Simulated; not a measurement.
Write the native input for the program that does the following.

| Property | Result |
| --- | --- |
| Task | relaxation of cell and atoms |
| Functional | PBEsol |
| Dispersion | D4 |
| Potentials or basis | built-in PAW |
| Cutoff | 420 eV (not typed: the program's choice for these potentials) |
| k mesh | 6 × 6 × 4 |
| Occupations | fermi-dirac, width 0.05 eV |
| Spin | no spin polarisation |

The system is TePb2S.

```
CELL_PARAMETERS angstrom
4.47449 0.00000 0.00000
0.00000 4.47449 0.00000
0.00000 0.00000 6.35085
ATOMIC_POSITIONS crystal
Pb 0.50000 0.50000 0.50000
Pb 0.00000 0.00000 0.00000
Te 0.50000 0.50000 0.00000
S 0.00000 0.00000 0.50000
```

The cell comes from a database or a generator and needn't be the stable form of this composition.

These files were run (other wordings do the same):

input.yaml

```yaml
crystal:
  lattice:
    - [4.474494, 0.0, 0.0]
    - [0.0, 4.474494, 0.0]
    - [0.0, 0.0, 6.350853]
  atoms:
    - { symbol: Pb, position: [0.5, 0.5, 0.5] }
    - { symbol: Pb, position: [0.0, 0.0, 0.0] }
    - { symbol: Te, position: [0.5, 0.5, 0.0] }
    - { symbol: S, position: [0.0, 0.0, 0.5] }
hamiltonian:
  xc: pbesol
  pseudopotentials: { kind: paw }
  dispersion: d4
kpoints:
  mp_grid: { grid: [6, 6, 4] }
scf:
  occupations: { method: fermi_dirac, width: 0.05 }
output:
  forces: true
  stress: true
  eigenvalues: true
relax:
  f_tol: 0.01
  max_steps: 40
  cell: { stress_tol: 0.05 }
```

Potentials or basis: built-in PAW.

The run is started by

```console
$ dft run input.yaml --threads 2 --pin off --max-ram 5632MiB --backend cpu --events-out ev --progress --plain --runs-dir out
```

Results of the run:

The relaxed volume is 29.26 Å³/atom, the relaxed cell is a = 4.352 Å, b = 4.352 Å, c = 6.179 Å, α = 90.00°, β = 90.00°, γ = 90.00° and the space group after relaxing (to 0.05 Å) is P4/mmm (No. 123). The energy gained by relaxing is 25.2 meV/atom and the ionic steps are 5. The pressure after relaxing is 0.0 GPa and the band gap on the k mesh is 0.20 eV, direct.

Caveat: the plane-wave basis is chosen anew once the cell has moved, so the energies of steps on either side of that aren't comparable; spin-orbit coupling is left out, which as a rule narrows the gap of such compounds by several tenths of an eV; the PAW data sets come from PBE, with cores solved anew for the run's functional, which leaves a small shift of forces and pressure.

It took 11 s on 2 threads of Intel(R) Xeon(R) 6975P-C (Granite Rapids), with other jobs on the host, peak memory 0.48 GiB.
